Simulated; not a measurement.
# FePt3: magnetic states

The task, for FePt3: find which magnetic order is lowest.

Method: DFT PBE, scalar-relativistic, plane waves, PAW for the base; runs at other levels say so in their headings and inputs.

1 further run of the same task is left out (set aside as unsound or not needed).

## (1) The system as given

The structure is cubic, space group Pm-3m (No. 221). The conventional cell has a = 3.864 Å, b = 3.864 Å, c = 3.864 Å, α = 90.00°, β = 90.00°, γ = 90.00°. Around Fe (site symmetry m-3m) lie 12 Pt at 2.73 Å. Around Pt (site symmetry 4/mmm) lie 4 Fe at 2.73 Å and 8 Pt at 2.73 Å.

As a file:

```
CELL_PARAMETERS angstrom
3.86400 0.00000 0.00000
0.00000 3.86400 0.00000
0.00000 0.00000 3.86400
ATOMIC_POSITIONS crystal
Fe 0.00000 0.00000 0.00000
Pt 0.00000 0.50000 0.50000
Pt 0.50000 0.00000 0.50000
Pt 0.50000 0.50000 0.00000
```

The structure comes from the Crystallography Open Database; it is used as listed.

## (2) The base input

input.yaml

```yaml
crystal:
  lattice:
    - [3.864, 0.0, 0.0]
    - [0.0, 3.864, 0.0]
    - [0.0, 0.0, 3.864]
  atoms:
    - { symbol: Fe, position: [0.0, 0.0, 0.0], spin: 3.64 }
    - { symbol: Pt, position: [0.0, 0.5, 0.5], spin: 0.47 }
    - { symbol: Pt, position: [0.5, 0.0, 0.5], spin: 0.47 }
    - { symbol: Pt, position: [0.5, 0.5, 0.0], spin: 0.47 }
basis:
  ecutwfc: 420
kpoints:
  mp_grid: { grid: [12, 12, 12] }
hamiltonian:
  xc: pbe
scf:
  occupations: { method: gaussian, width: 0.1 }
output:
  forces: true
  stress: true
  eigenvalues: true
  populations: true
magnetization:
  spin_polarized: true
```


## (3) Magnetic start with r2SCAN: no spin polarisation

input.yaml

```yaml
crystal:
  lattice:
    - [3.864, 0.0, 0.0]
    - [0.0, 3.864, 0.0]
    - [0.0, 0.0, 3.864]
  atoms:
    - { symbol: Fe, position: [0.0, 0.0, 0.0] }
    - { symbol: Pt, position: [0.0, 0.5, 0.5] }
    - { symbol: Pt, position: [0.5, 0.0, 0.5] }
    - { symbol: Pt, position: [0.5, 0.5, 0.0] }
basis:
  ecutwfc: 500
kpoints:
  mp_grid: { grid: [12, 12, 12] }
hamiltonian:
  xc: r2scan
scf:
  occupations: { method: gaussian, width: 0.1 }
  lower_state_search: "off"
output:
  forces: true
  stress: true
  eigenvalues: true
```

The run is started by

```sh
dft run input.yaml --threads 1 --pin off --max-ram 2560MiB --backend cpu --events-out ev --progress --plain --runs-dir out
```

Log:

```text
Warning: RAYON_NUM_THREADS=1 ignored (pool sized by the plan → 1); use --threads N
Engine: dft, aarch64-unknown-linux-gnu
Pseudopotentials: kind: paw
Pseudopotential: Fe, paw, valence charge 16, recommended cutoff 500 eV (meta_gga), Fe.paw
Pseudopotential: Pt, paw, valence charge 18, recommended cutoff 500 eV (meta_gga), Pt.paw
Functional definition: r2SCAN
  parameter k0 = 0.174
  parameter k1 = 0.065
  parameter a1 = 4.9479
  exchange = r2scan_x(k0 = k0, k1 = k1, a1 = a1)
  correlation = r2scan_c
Crystal: 4 atoms, lattice volume = 57.691 Å³
Basis set: ecut = 500 eV, 1419 PW (Γ), exchange–correlation on 120×120×120 points (64 copies of the dense FFT grid, shifted against one another)
Bands: 42, of which v1, the nominal top of the filled ones, is band 35 counted from 1 (34 counted from 0)
Symmetry: 48 space group operations
Space group: Pm-3m (ITA 221), of the structure as read, at distance tolerance 3.9e-5 Å
k-points: 84 of 1728
Non-local potential: Fe, projectors of the file, l = 0: 3, l = 1: 2, l = 2: 3, l = 3: 1
Non-local potential: Pt, projectors of the file, l = 0: 3, l = 1: 2, l = 2: 2, l = 3: 1
PAW form: soft (Blöchl's): semilocal exchange-correlation on the pseudo side does not see the compensation charge
PAW frozen core: Fe, regenerated for the run's functional (the file was generated under x = pbe(κ = 0.804, μ = 0.2195149727645171), c = pbe(β = 0.06672455060314922))
PAW frozen core: Pt, regenerated for the run's functional (the file was generated under x = pbe(κ = 0.804, μ = 0.2195149727645171), c = pbe(β = 0.06672455060314922))
PAW one-centre angular grid: Fe, 590 points (default); XC on 160 Gauss nodes
PAW one-centre angular grid: Pt, 590 points (default); XC on 160 Gauss nodes
Initial density: superposition of atomic densities (neutral atoms: chi_scale 0, normalization atom), corrected by the library's trained network
Initial wavefunctions: pseudopotential atomic-orbital guess
Functional: x = r2scan, c = r2scan; τ floored in thin density (d = 2e-4 eV/Å³)
SCF iter   1: F=-42094.927524 eV  HF=-42095.255440 eV  |F-HF|=3.28e-1  |Δ(HF+E_count)|=         —  Δρ=2.53e-2  dr2=4.36e-1  dr2_τ=6.59e-2  ethr=1.77e-3  ⟨swp⟩=6.0  Hψ=12737  notcnv=0
preconditioner: auto → Kerker (q_TF=auto, 2.818 Å⁻¹)  [metal: Δε(μ)=0.003 eV  Ē_g=7.334 eV  σ=0.100 eV  W_gap=0.02  n_scr=26 (ndim 8)  ℏωp=30.1 eV  f_vac=0.000  D(μ)=8.37/eV (n_scr^D=122)]
SCF iter   2: F=-42090.011156 eV  HF=-42095.562517 eV  |F-HF|=5.55e0  |Δ(HF+E_count)|=   3.07e-1  Δρ=9.56e-2  dr2=5.78e0  dr2_τ=1.41e-1  ethr=6.23e-4  ⟨swp⟩=2.5  Hψ=5903  notcnv=0  defer=95  recentre
SCF iter   3: F=-42095.226555 eV  HF=-42095.329594 eV  |F-HF|=1.03e-1  |Δ(HF+E_count)|=   2.33e-1  Δρ=1.55e-2  dr2=1.29e-1  dr2_τ=2.84e-3  ethr=6.23e-4  ⟨swp⟩=2.1  Hψ=4885  notcnv=0  defer=95
SCF iter   4: F=-42095.320778 eV  HF=-42095.328523 eV  |F-HF|=7.75e-3  |Δ(HF+E_count)|=   1.07e-3  Δρ=1.15e-2  dr2=3.13e-2  dr2_τ=2.63e-3  ethr=1.84e-4  ⟨swp⟩=1.6  Hψ=4544  notcnv=0  defer=92
SCF iter   5: F=-42095.318805 eV  HF=-42095.333521 eV  |F-HF|=1.47e-2  |Δ(HF+E_count)|=   5.00e-3  Δρ=8.16e-3  dr2=2.50e-2  dr2_τ=1.76e-3  ethr=4.47e-5  ⟨swp⟩=1.0  Hψ=3769  notcnv=0  defer=92
SCF iter   6: F=-42095.330176 eV  HF=-42095.330637 eV  |F-HF|=4.61e-4  |Δ(HF+E_count)|=   2.88e-3  Δρ=5.11e-3  dr2=5.12e-3  dr2_τ=2.61e-4  ethr=3.57e-5  ⟨swp⟩=2.0  Hψ=5734  notcnv=0  defer=92
SCF iter   7: F=-42095.332904 eV  HF=-42095.332778 eV  |F-HF|=1.26e-4  |Δ(HF+E_count)|=   2.14e-3  Δρ=1.48e-3  dr2=5.46e-4  dr2_τ=3.18e-5  ethr=7.31e-6  ⟨swp⟩=2.0  Hψ=4966  notcnv=0  defer=92
SCF iter   8: F=-42095.332774 eV  HF=-42095.333133 eV  |F-HF|=3.59e-4  |Δ(HF+E_count)|=   3.55e-4  Δρ=7.23e-4  dr2=3.80e-4  dr2_τ=5.19e-6  ethr=7.80e-7  ⟨swp⟩=2.0  Hψ=6471  notcnv=0  defer=92
SCF iter   9: F=-42095.333013 eV  HF=-42095.333144 eV  |F-HF|=1.31e-4  |Δ(HF+E_count)|=   1.09e-5  Δρ=5.15e-4  dr2=1.52e-4  dr2_τ=3.32e-6  ethr=5.43e-7  ⟨swp⟩=1.5  Hψ=3868  notcnv=0  defer=92
SCF iter  10: F=-42095.333141 eV  HF=-42095.333145 eV  |F-HF|=4.92e-6  |Δ(HF+E_count)|=   1.40e-6  Δρ=1.89e-4  dr2=1.08e-5  dr2_τ=4.56e-7  ethr=2.17e-7  ⟨swp⟩=1.0  Hψ=3778  notcnv=0  defer=92
SCF iter  11: F=-42095.333152 eV  HF=-42095.333156 eV  |F-HF|=4.69e-6  |Δ(HF+E_count)|=   1.10e-5  Δρ=9.48e-5  dr2=6.01e-6  dr2_τ=9.93e-8  ethr=1.54e-8  ⟨swp⟩=2.0  Hψ=4953  notcnv=0  defer=92
SCF iter  12: F=-42095.333155 eV  HF=-42095.333157 eV  |F-HF|=2.28e-6  |Δ(HF+E_count)|=   4.45e-7  Δρ=6.12e-5  dr2=2.64e-6  dr2_τ=3.09e-8  ethr=8.58e-9  ⟨swp⟩=1.0  Hψ=3433  notcnv=0  defer=92
SCF iter  13: F=-42095.333157 eV  HF=-42095.333157 eV  |F-HF|=3.05e-8  |Δ(HF+E_count)|=   3.32e-8  Δρ=7.35e-6  dr2=3.95e-8  dr2_τ=1.35e-9  ethr=1.43e-10  ⟨swp⟩=6.7  Hψ=14018  notcnv=0
SCF 1 converged in 13 iterations: F = -42095.333157 eV  dr2 = 3.95e-8
SCF converged after 13 iterations
Free energy (F): -42095.333157 eV
Harris-Foulkes:  -42095.333157 eV  (|F-HF|=3.05e-8)
Internal energy: -42095.294724 eV  (E = F + TS)
E sigma→0 (E₀):  -42095.313940 eV
Entropy (-TS):   -0.038433 eV (-9.608 meV/atom)
Fermi energy:    21.858759 eV
--- Per-component energies (eV) ---
  E_band       = -700.169375
  E_kinetic    = 2261.726195
  E_local      = -6577.377743  (includes V_loc(G=0)·N_el)
  E_nonlocal   = 826.526739
  E_hartree    = 2552.805437
  E_xc         = -863.608529
  E_vxc        = -1180.770760  (∫ρ·V_xc dr)
  E_paw        = -29816.591205  (= ΣΔE_a)
  E_vpaw       = -1212.675164  (= ΣTr[D̂ρ^β])
  E_aug_tail   = 0.000752  (compensation charges beyond the density's cutoff)
  E_vtau       = 76.795794  (kinetic-family band-sum trace: ∫τ·v_τ [+ j·A + Jᵃ·Aᵃ] dr)
  E_ewald      = -10477.792411
  E_core_change = -0.983958  (= ΣΔE_core)
  E_smearing   = -0.038433  (= −TS)
  E_closure    = 0.000000  (closes the sum)
  Σ components = -42095.333157   (vs F -42095.333157, Δ=0.00e0)
--- Forces (eV/Å), atoms counted from 1 ---
  atom   1  Fe    -0.00000000     0.00000000    -0.00000000
  atom   2  Pt     0.00000000    -0.00000000    -0.00000000
  atom   3  Pt     0.00000000    -0.00000000    -0.00000000
  atom   4  Pt     0.00000000     0.00000000     0.00000000
  max |Σ_I F_I| component: 1.95e-28 eV/Å
--- Stress (GPa, compression-positive) ---
       -6.300250       0.000000       0.000000
       -0.000000      -6.300250       0.000000
        0.000000       0.000000      -6.300250
  P = ⅓ Tr σ = -6.3003 GPa (-63.003 kbar)
--- Band table (eV; the first three rows and the last of 84) ---
  k-point 0: bands = ["-78.9965", "-78.9496", "-78.9496", "-68.1913", "-32.9708", "-32.9708", "-32.9708", "-32.7546", "-32.7546", "-32.7546", "-32.5190", "-32.5190", "-32.5190", "-32.3864", "-32.3864", "-32.3864", "11.5394", "14.2713", "15.2588", "15.2588", "15.2603", "15.2603", "15.2603", "18.6069", "18.6069", "18.6069", "20.4040", "20.4040", "21.8414", "22.0070", "22.0070", "22.3971", "22.3971", "22.3971", "22.5649", "22.5649", "22.5649", "23.7815", "23.7815", "23.7815", "30.9854", "30.9854"]
  k-point 1: bands = ["-78.9958", "-78.9503", "-78.9496", "-68.1913", "-32.9685", "-32.9685", "-32.9671", "-32.7531", "-32.7531", "-32.7515", "-32.5200", "-32.5200", "-32.5193", "-32.3942", "-32.3894", "-32.3894", "11.6359", "14.3346", "15.2820", "15.2926", "15.3172", "15.3172", "15.3380", "18.5522", "18.6282", "18.6282", "20.3265", "20.4215", "21.7509", "21.8457", "21.8457", "21.9420", "21.9771", "22.3973", "22.4291", "22.4291", "22.5650", "23.3151", "24.4368", "24.4368", "30.9272", "31.1954"]
  k-point 2: bands = ["-78.9937", "-78.9523", "-78.9496", "-68.1913", "-32.9619", "-32.9619", "-32.9570", "-32.7488", "-32.7488", "-32.7415", "-32.5228", "-32.5228", "-32.5201", "-32.4172", "-32.3979", "-32.3979", "11.9204", "14.5168", "15.3430", "15.3865", "15.4866", "15.4866", "15.5696", "18.3983", "18.6826", "18.6826", "20.0987", "20.4699", "20.9437", "20.9437", "21.4736", "21.7463", "21.9058", "22.1752", "22.1752", "22.2486", "22.3980", "22.5654", "25.5301", "25.5301", "30.7658", "31.1333"]
  k-point 83: bands = ["-78.9651", "-78.9651", "-78.9651", "-68.1913", "-32.9874", "-32.9874", "-32.9874", "-32.9612", "-32.6524", "-32.6524", "-32.6524", "-32.4499", "-32.4499", "-32.3811", "-32.3811", "-32.3811", "14.5774", "14.5774", "14.5774", "14.6285", "17.5939", "17.5939", "17.5939", "18.4675", "18.4675", "18.4675", "19.1552", "19.1552", "21.4591", "21.4598", "21.4598", "21.4598", "21.8887", "21.8887", "21.8887", "22.0934", "22.0934", "22.2200", "22.2200", "22.2200", "27.6928", "27.6928"]
```

Wall time 29 s (1 thread of Arm Neoverse V2, shared host); peak memory 0.56 GiB.

Result: -10523.8285 eV/atom at zero smearing, pressure -6.30 GPa and no gap on the mesh.

(Part 1 of 2 ends here.)
